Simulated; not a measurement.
Debugging cell relaxations under several functionals of Yb, space group Fm-3m (unnamed code's Python interface).

`yb_lattice.py`:
```python
"""Relaxed cell of Yb under several functionals."""

import dft as az
import numpy as np
from pymatgen.core import Lattice, Structure
from pymatgen.io.ase import AseAtomsAdaptor

def edges_and_angles(cell):
    cell = np.asarray(cell)
    a, b, c = np.linalg.norm(cell, axis=1)
    cosines = cell[1] @ cell[2] / (b * c), cell[0] @ cell[2] / (a * c), cell[0] @ cell[1] / (a * b)
    return (a, b, c, *np.degrees(np.arccos(cosines)))

pmg_structure = Structure(
    Lattice([[0.0, 2.7431, 2.7431], [2.7431, 0.0, 2.7431], [2.7431, 2.7431, 0.0]]),
    ["Yb"],
    [
        [0.0, 0.0, 0.0],
    ],
)
structure = az.Crystal.from_ase(AseAtomsAdaptor.get_atoms(pmg_structure))

calculation = (
    structure.calculation()
    .basis(35 * az.Ry)
    .kpoints(8, 8, 8)
    .relax(cell=True, max_steps=30)
)

levels = [("rpbe", "none"), ("pbesol", "none"), ("pbe", "d4"), ("lda", "none")]
print("level            a       b       c    alpha   beta  gamma  V/atom  steps")
for name, dispersion in levels:
    seen = []
    run = calculation.functional(name, dispersion=dispersion).session().plan()
    outcome = run.execute(on_event=lambda e: seen.append(e) if e["event"] == "relax_step" else None)
    cell = outcome.lattice.cell_ang
    label = name if dispersion == "none" else f"{name}+{dispersion}"
    print("{:13s} {:7.4f} {:7.4f} {:7.4f} {:6.2f} {:6.2f} {:6.2f}".format(label, *edges_and_angles(cell)), f"{abs(np.linalg.det(cell)) / len(outcome.lattice.sites):7.3f} {len(seen):5d}")
```

```console
$ python yb_lattice.py
level            a       b       c    alpha   beta  gamma  V/atom  steps
Traceback (most recent call last):
  File "yb_lattice.py", line 34, in <module>
    run = calculation.functional(name, dispersion=dispersion).session().plan()
          ~~~~~~~~~~~~~~~~~~~~~~~~~~~~~~~~~~~~~~~~~~~~~~~~~~~~~~~~~~~^^
  ...
dft.RefusalError: YAML parse error: `scf.occupations.method` is required: fixed only where the cell keeps a band gap throughout the run, explicit beside scf.occupations.values (under evaluate: without them), else a smearing such as fermi_dirac (scf.occupations.width is optional; its entry in the input reference gives the default)
```
(Library frames cut from the traceback.)

Find the fault and give the corrected script.

The fault: the occupations aren't stated. The correction:

```diff
--- before
+++ after
@@ -26,2 +26,3 @@
     .kpoints(8, 8, 8)
+    .occupations("gaussian", width=0.15)
     .relax(cell=True, max_steps=30)
```

After the fix:

Running `python yb_lattice.py` prints:
```text
level            a       b       c    alpha   beta  gamma  V/atom  steps
rpbe           3.7976  3.7976  3.7976  60.00  60.00  60.00  38.727     5
pbesol         3.5829  3.5829  3.5829  60.00  60.00  60.00  32.523     4
pbe+d4         3.6376  3.6376  3.6376  60.00  60.00  60.00  34.035     6
lda            3.4795  3.4795  3.4795  60.00  60.00  60.00  29.788     8
```

Reading the output:
- Dispersion corrections can be off by several per cent in the lattices of metals, and by several GPa in the pressure at a fixed cell.
- Edges and angles are those of the cell as typed, here a primitive one, not of the conventional cell.
- Run time: 24 s on 1 thread of Intel(R) Xeon(R) 6975P-C (Granite Rapids) (shared host), peak memory 0.5 GiB.

(Lines on the test bed's own set-up are left out of the output.)
